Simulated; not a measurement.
# GeSe: the cost of one run

Program: an electronic-structure code. Level of theory: DFT PBE+D3(BJ), scalar-relativistic, plane waves, PAW. These are calculated values, not measurements.

18 further runs of the same task are left out: 18 set aside as unsound or not needed.

## Step 1: Starting point

Symmetry: Fm-3m, No. 225, cubic system. Conventional cell: a = 5.585 Å, b = 5.585 Å, c = 5.585 Å, α = 90.00°, β = 90.00°, γ = 90.00°. Around Ge (site symmetry m-3m) lie 6 Se at 2.79 Å. Se (site symmetry m-3m) has 6 Ge at 2.79 Å as nearest neighbours.

Structure file:

```cif
data_structure
_symmetry_space_group_name_H-M 'P 1'
_symmetry_Int_Tables_number 1
_cell_length_a 3.9493
_cell_length_b 3.9493
_cell_length_c 3.9493
_cell_angle_alpha 60.000
_cell_angle_beta 60.000
_cell_angle_gamma 60.000
_cell_volume 43.55
loop_
_atom_site_label
_atom_site_type_symbol
_atom_site_fract_x
_atom_site_fract_y
_atom_site_fract_z
_atom_site_occupancy
Ge1 Ge 0.00000 0.00000 0.00000 1
Se1 Se 0.50000 0.50000 0.50000 1
```

It goes back to an entry of the Materials Project, which need not be the stable form.

This cell was relaxed beforehand with the same method: volume 21.78 Å³/atom, gap on the mesh 0.19 eV.

## Step 2: The scan

The energy is mapped over volume and the cell's shape.

- volume per atom: 7 values from 18.29 to 25.26 Å³
- c/a of the conventional cell: 7 values from 0.886 to 1.128

Nothing else is relaxed (symmetry fixes all fractional coordinates). Energies count from the relaxed crystal. Points are written as (first, second).

## Step 3: Point (19.45 Å³, 0.886)

File input.yaml:

```yaml
crystal:
  lattice:
    - [0.0, 2.7997959956, 2.4817391705]
    - [2.7997959956, 0.0, 2.4817391705]
    - [2.7997959956, 2.7997959956, 0.0]
  atoms:
    - { symbol: Ge, position: [0.0, 0.0, 0.0] }
    - { symbol: Se, position: [0.5, 0.5, 0.5] }
basis:
  ecutwfc: 420
kpoints:
  mp_grid: { grid: [12, 12, 12] }
hamiltonian:
  xc: pbe
  pseudopotentials: { kind: paw, paw: { folder: soft_1 } }
  dispersion: d3bj
scf:
  occupations: { method: gaussian, width: 0.03 }
output:
  forces: true
  stress: true
  eigenvalues: true
```

Command:

```bash
> dft run input.yaml --threads 1 --pin off --max-ram 2048MiB --backend cpu --events-out ev --progress --plain --runs-dir out
```

What time and memory should one allow on 1 thread of Intel Xeon Platinum 8375C at 2.90GHz (Ice Lake), shared host?

About 6 s, with a peak of 0.45 GiB.
